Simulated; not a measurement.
# SiGeHO+ (quintet): one geometry, many settings

What do other methods and options give for SiGeHO+ (quintet) at this geometry, and how long do they take?

Computed with an electronic-structure code, Gaussian basis. Level: the settings change from run to run.

24 further runs of the same task are left out: 12 that didn't finish, 12 set aside as unsound or not needed. Runs told in other sessions of the task aren't counted.

**1. The geometry**

The geometry is a PBE0/def2-TZVP stationary point (not a proven minimum) of the parent state, kept for this charge and spin. No spin-orbit coupling is included. The filled d shell of Ge may be among the frozen orbitals whatever the setting's name suggests.

4 atoms, charge 1, spin multiplicity 5.

Atoms are counted from 1 here; the program's logs count them from 0.

Bond lengths: Ge1–O2 1.777 Å, Ge1–H4 1.564 Å, O2–Si3 1.641 Å. Angles: O2–Ge1–H4 115.7°, Ge1–O2–Si3 150.5°.

As a file:

```xyz
4
GeHOSi
Ge    0.0000    0.0048    1.0212
O     0.0000   -0.3597   -0.7184
Si    0.0000    0.1377   -2.2822
H     0.0000    1.5230    1.3966
```

**2. BCCD on ROHF/STO-3G**

in.yaml

```yaml
crystal:
  periodic: [false, false, false]
  atoms:
    - {symbol: Ge, position_ang: [0.000000, 0.004847, 1.021232]}
    - {symbol: O, position_ang: [0.000000, -0.359730, -0.718378]}
    - {symbol: Si, position_ang: [0.000000, 0.137734, -2.282184]}
    - {symbol: H, position_ang: [0.000000, 1.522968, 1.396565]}
basis:
  gaussian: {orbitals: STO-3G}
total_charge: 1
magnetization: {spin_polarized: false, initial_magnetization: 4}
hamiltonian: {pseudopotentials: {relativity: none}}
correlation: {method: bccd, electrons: outside_noble_gas}
```

Launch:

```sh
> dft run in.yaml --threads 1 --pin off --events-out ev --progress --plain --max-ram 2393MiB
```

Log (excerpt; [...] marks lines left out):

```text
Functional definition: HF
  name "HF"
  cite "Fock, Z. Phys. 61, 126 (1930) doi:10.1007/BF01340294"
  parent pbe
[...]
359 factors; integrals over basis functions are off by at most 3.0e-5 eV
[...]
mean field -65618.95337123 eV, -2411.4520582685 hartree, gradient 1.5e-6 eV, S^2 6.000000; 25 other end points of the search recorded, 0 dependent functions left out
[...]
determinant -65618.95337123 eV, -2411.4520582685 hartree, with singles and doubles -65621.05452698 eV, -2411.5292743184 hartree
determinant -65618.86575291 eV, -2411.4488383548 hartree, with singles and doubles -65620.84174438 eV, -2411.5214547019 hartree
determinant -65618.71675134 eV, -2411.4433626481 hartree, with singles and doubles -65620.70084944 eV, -2411.5162769084 hartree
determinant -65618.63791014 eV, -2411.4404652874 hartree, with singles and doubles -65620.74570250 eV, -2411.5179252281 hartree
determinant -65618.01480716 eV, -2411.4175666752 hartree, with singles and doubles -65621.46683380 eV, -2411.5444263142 hartree
determinant -65617.96934829 eV, -2411.4158960927 hartree, with singles and doubles -65621.41351828 eV, -2411.5424670050 hartree
determinant -65617.74353113 eV, -2411.4075974651 hartree, with singles and doubles -65620.81167292 eV, -2411.5203495963 hartree
determinant -65616.71796131 eV, -2411.3699084692 hartree, with singles and doubles -65618.60661749 eV, -2411.4393153037 hartree
determinant -65616.67528155 eV, -2411.3683400169 hartree, with singles and doubles -65621.01035903 eV, -2411.5276511759 hartree
determinant -65616.32027564 eV, -2411.3552937905 hartree, with singles and doubles -65618.29730877 eV, -2411.4279484178 hartree
determinant -65615.73086344 eV, -2411.3336332917 hartree, with singles and doubles -65618.93801028 eV, -2411.4514937640 hartree
determinant -65618.95337123 eV, -2411.4520582685 hartree, with singles and doubles -65621.40015103 eV, -2411.5419757679 hartree
determinant -65618.01480716 eV, -2411.4175666752 hartree, with singles and doubles -65621.48644687 eV, -2411.5451470815 hartree
determinant -65617.96934829 eV, -2411.4158960927 hartree, with singles and doubles -65621.41926310 eV, -2411.5426781235 hartree
determinant -65616.67528155 eV, -2411.3683400169 hartree, with singles and doubles -65621.34280452 eV, -2411.5398683225 hartree
20 core orbitals not correlated, not the lowest: weight in the atoms' cores, before any rotation towards them, 0.617 or more for the frozen orbitals, at most 0.396 for the correlated occupied ones
reference -65617.96934829 eV, -2411.4158960927 hartree; 9, 5 occupied and 4, 8 virtual orbitals, 359 factors
second order -2.60651806 eV of doubles, -0.08787773 eV of singles
cycle   1  -3.41460971 eV  change    3.5e-2 eV  update   7.8e-2
[...]
cycle  24  -3.52281115 eV  change   -6.8e-6 eV  update   1.1e-5
WARN: the results are in doubt because among natural orbitals full CI differs from the method by -0.218 eV
Total energy: -65621.49215945 eV, -2411.5453570147 hartree
In doubt: among natural orbitals full CI differs from the method by -0.218 eV
```

It took 16 s on 1 thread of AMD EPYC 7R43, shared host.

From the report: correlation -3.5228 eV; largest double amplitude 0.10. The program marks this result as in doubt; its last lines say why.

**3. BCCD(T)/cc-pVDZ**

in.yaml, as its differences from that of step 2:

```diff
@@ -8,6 +8,7 @@
 basis:
-  gaussian: {orbitals: STO-3G}
+  gaussian: {orbitals: cc-pVDZ}
 total_charge: 1
 magnetization: {spin_polarized: false, initial_magnetization: 4}
-hamiltonian: {pseudopotentials: {relativity: none}}
-correlation: {method: bccd, electrons: outside_noble_gas}
+hamiltonian: {xc: {name: PBE0}}
+correlation: {method: bccd_t, electrons: outside_noble_gas}
+accuracy: high
```

Same command.

Log (excerpt; [...] marks lines left out):

```text
Functional definition: PBE0
  name "PBE0"
  cite "Adamo & Barone, J. Chem. Phys. 110, 6158 (1999) doi:10.1063/1.478522"
  cite "Perdew, Burke & Ernzerhof, Phys. Rev. Lett. 77, 3865 (1996) doi:10.1103/PhysRevLett.77.3865"
  parent pbe
[...]
1311 factors; integrals over basis functions are off by at most 4.4e-9 eV
[...]
mean field -66432.13591178 eV, -2441.3359654388 hartree, gradient 1.6e-8 eV, S^2 6.000000; 2 other end points of the search recorded, 0 dependent functions left out
[...]
20 core orbitals not correlated: weight in the atoms' cores, before any rotation towards them, 0.992 or more for the frozen orbitals, at most 0.007 for the correlated occupied ones
reference -66375.68690785 eV, -2439.2615028071 hartree; 9, 5 occupied and 35, 39 virtual orbitals, 1311 factors
second order -8.50473843 eV of doubles, -0.47166545 eV of singles
cycle   1  -8.58488240 eV  change   -3.1e-1 eV  update   9.5e-2
[...]
cycle  35  -9.00213118 eV  change   1.4e-10 eV  update  9.3e-10
perturbative correction -0.34932912 eV, -0.0128376085 hartree
WARN: these amplitudes may be one of several solutions (largest doubles amplitude 0.05, level shift 2.86 eV)
Total energy: -66385.03836816 eV, -2439.6051626347 hartree
```

Wall time 40 s (1 thread of AMD EPYC 7R43, shared host); peak memory 0.32 GiB.

From the report: correlation -9.3515 eV; largest double amplitude 0.05. The report flags that the cluster equations may have other roots.

**4. HF (UHF)/6-31G***

in.yaml

```yaml
crystal:
  periodic: [false, false, false]
  atoms:
    - {symbol: Ge, position_ang: [0.000000, 0.004847, 1.021232]}
    - {symbol: O, position_ang: [0.000000, -0.359730, -0.718378]}
    - {symbol: Si, position_ang: [0.000000, 0.137734, -2.282184]}
    - {symbol: H, position_ang: [0.000000, 1.522968, 1.396565]}
basis:
  gaussian: {orbitals: "6-31G*"}
total_charge: 1
magnetization: {spin_polarized: true, initial_magnetization: 4}
hamiltonian: {xc: hf}
output: {orbitals: {seedname: orbitals}}
```

Same command.

Log (excerpt; [...] marks lines left out):

```text
Functional definition: HF
  name "HF"
  cite "Fock, Z. Phys. 61, 126 (1930) doi:10.1007/BF01340294"
  parent pbe
[...]
634 factors; integrals over basis functions are off by at most 9.2e-4 eV
[...]
mean field -66369.19337273 eV, -2439.0228697929 hartree, gradient 2.4e-5 eV, S^2 6.035149; 5 other end points of the search recorded, 0 dependent functions left out
reference -66369.19337273 eV, -2439.0228697929 hartree; 29, 25 occupied and 42, 46 virtual orbitals, 634 factors
Total energy: -66369.19337273 eV, -2439.0228697929 hartree
```

Run time: 15 s. Hardware: 1 thread of AMD EPYC 7R43, shared host.

From the report: ⟨S²⟩ of the determinant 6.035 (pure quintet: 6.00).

**5. CCSD(T) on ROHF/STO-3G**

in.yaml, as its differences from that of step 4:

```diff
@@ -8,6 +8,6 @@
 basis:
-  gaussian: {orbitals: "6-31G*"}
+  gaussian: {orbitals: STO-3G}
 total_charge: 1
-magnetization: {spin_polarized: true, initial_magnetization: 4}
-hamiltonian: {xc: hf}
-output: {orbitals: {seedname: orbitals}}
+magnetization: {spin_polarized: false, initial_magnetization: 4}
+correlation: {method: ccsd_t, electrons: outside_noble_gas}
+accuracy: high
```

The command is unchanged.

Log (excerpt; [...] marks lines left out):

```text
Functional definition: HF
  name "HF"
  cite "Fock, Z. Phys. 61, 126 (1930) doi:10.1007/BF01340294"
  parent pbe
[...]
512 factors; integrals over basis functions are off by at most 6.6e-9 eV
[...]
mean field -65618.95357418 eV, -2411.4520657268 hartree, gradient 2.2e-8 eV, S^2 6.000000; 25 other end points of the search recorded, 0 dependent functions left out
[...]
determinant -65618.95357418 eV, -2411.4520657268 hartree, with singles and doubles -65621.05473852 eV, -2411.5292820922 hartree
determinant -65618.86596583 eV, -2411.4488461795 hartree, with singles and doubles -65620.84196510 eV, -2411.5214628130 hartree
determinant -65618.71695404 eV, -2411.4433700969 hartree, with singles and doubles -65620.70105978 eV, -2411.5162846383 hartree
determinant -65618.63812159 eV, -2411.4404730579 hartree, with singles and doubles -65620.74591608 eV, -2411.5179330768 hartree
[...]
determinant -65618.01499986 eV, -2411.4175737569 hartree, with singles and doubles -65621.48666150 eV, -2411.5451549691 hartree
determinant -65617.96954337 eV, -2411.4159032618 hartree, with singles and doubles -65621.41947618 eV, -2411.5426859540 hartree
determinant -65616.67549914 eV, -2411.3683480133 hartree, with singles and doubles -65621.34304346 eV, -2411.5398771034 hartree
[...]
20 core orbitals not correlated, not the lowest: weight in the atoms' cores, before any rotation towards them, 0.617 or more for the frozen orbitals, at most 0.396 for the correlated occupied ones
reference -65617.96954337 eV, -2411.4159032617 hartree; 9, 5 occupied and 4, 8 virtual orbitals, 512 factors
second order -2.60653092 eV of doubles, -0.08787767 eV of singles
cycle   1  -3.44993627 eV  change   -3.5e-6 eV  update   9.5e-6
[...]
cycle  30  -3.44993038 eV  change   3.7e-10 eV  update  8.1e-10
perturbative correction -0.31272440 eV, -0.0114924098 hartree
Total energy: -65621.73219816 eV, -2411.5541782747 hartree
```

Wall time 20 s (1 thread of AMD EPYC 7R43, shared host).

From the report: correlation -3.7627 eV; T1 0.069; largest double amplitude 0.15.

**6. CCSDT on ROHF/6-31G**

in.yaml, as its differences from that of step 5:

```diff
@@ -8,6 +8,5 @@
 basis:
-  gaussian: {orbitals: STO-3G}
+  gaussian: {orbitals: 6-31G, fitting: {mean_field: def2-universal-jkfit}}
 total_charge: 1
 magnetization: {spin_polarized: false, initial_magnetization: 4}
-correlation: {method: ccsd_t, electrons: outside_noble_gas}
-accuracy: high
+correlation: {method: ccsdt, electrons: outside_noble_gas, diis_vectors: 12}
```

The command is unchanged.

Log (excerpt; [...] marks lines left out):

```text
Functional definition: HF
  name "HF"
  cite "Fock, Z. Phys. 61, 126 (1930) doi:10.1007/BF01340294"
  parent pbe
[...]
489 factors; integrals over basis functions are off by at most 8.7e-2 eV
[...]
mean field -66366.61238734 eV, -2438.9280203292 hartree, gradient 2.7e-6 eV, S^2 6.000000; 20 other end points of the search recorded, 0 dependent functions left out
[...]
determinant -66366.61238734 eV, -2438.9280203292 hartree, with singles and doubles -66372.03308513 eV, -2439.1272272987 hartree
determinant -66366.14024037 eV, -2438.9106692481 hartree, with singles and doubles -66371.32316605 eV, -2439.1011382537 hartree
determinant -66365.68483384 eV, -2438.8939333669 hartree, with singles and doubles -66370.11601462 eV, -2439.0567762569 hartree
determinant -66365.64725429 eV, -2438.8925523436 hartree, with singles and doubles -66371.58106969 eV, -2439.1106160376 hartree
[...]
determinant -66363.14561311 eV, -2438.8006187260 hartree, with singles and doubles -66368.60756952 eV, -2439.0013419219 hartree
determinant -66363.12206135 eV, -2438.7997532147 hartree, with singles and doubles -66368.64666583 eV, -2439.0027786848 hartree
determinant -66366.61238734 eV, -2438.9280203292 hartree, with singles and doubles -66372.05354924 eV, -2439.1279793408 hartree
determinant -66365.64725429 eV, -2438.8925523436 hartree, with singles and doubles -66371.96310446 eV, -2439.1246555565 hartree
[...]
20 core orbitals not correlated: weight in the atoms' cores, before any rotation towards them, 0.995 or more for the frozen orbitals, at most 0.007 for the correlated occupied ones
reference -66366.61238734 eV, -2438.9280203292 hartree; 9, 5 occupied and 24, 28 virtual orbitals, 489 factors
second order -4.89808400 eV of doubles, -0.06751882 eV of singles
cycle   1  -4.87043901 eV  change    9.7e-2 eV  update   1.4e-1
[...]
cycle  27  -5.66238983 eV  change   -5.2e-7 eV  update   1.4e-6
Total energy: -66372.27477718 eV, -2439.1361093175 hartree
```

Wall time 82 s (1 thread of AMD EPYC 7R43, shared host).

From the report: correlation -5.6624 eV; T1 0.086; largest double amplitude 0.08.

**7. The runs in one table**

Where basis and cores are those of an earlier UCCSDT(Q)/cc-pVDZ run (-66385.2975 eV), and the records show the same count of frozen orbitals and kind of state, the miss against it is given; a blank cell means that this couldn't be shown. † marks a result that the program doubts.

```csv
level,correlated,functions,energy (eV),from UCCSDT(Q) (meV),time
BCCD on ROHF/STO-3G †,outside noble gas,33,-65621.4922,,16 s
BCCD(T)/cc-pVDZ (on PBE0 orbitals) †,outside noble gas,64,-66385.0384,259.1,40 s
HF (UHF)/6-31G*,,71,-66369.1934,,15 s
CCSD(T) on ROHF/STO-3G,outside noble gas,33,-65621.7322,,20 s
CCSDT on ROHF/6-31G,outside noble gas,53,-66372.2748,,82 s
```

**8. Outcome**

| quantity | value |
| --- | --- |
| runs | 5 |
| quickest | HF (UHF)/6-31G*, 15 s |
| slowest | CCSDT on ROHF/6-31G, 82 s |

**Reading.** Total energies in different bases, with other cores or another treatment of relativity can't be set against each other. «valence» and «outside noble gas» are the program's key words; the logs give how many orbitals each freezes, and for Ga to Kr the 3d shell needn't follow the word's plain sense. CCSDT on ROHF/6-31G took 5 times as long as HF (UHF)/6-31G*; the jobs differ in more than the method. Cores frozen from Kohn-Sham orbitals shift the total energy.
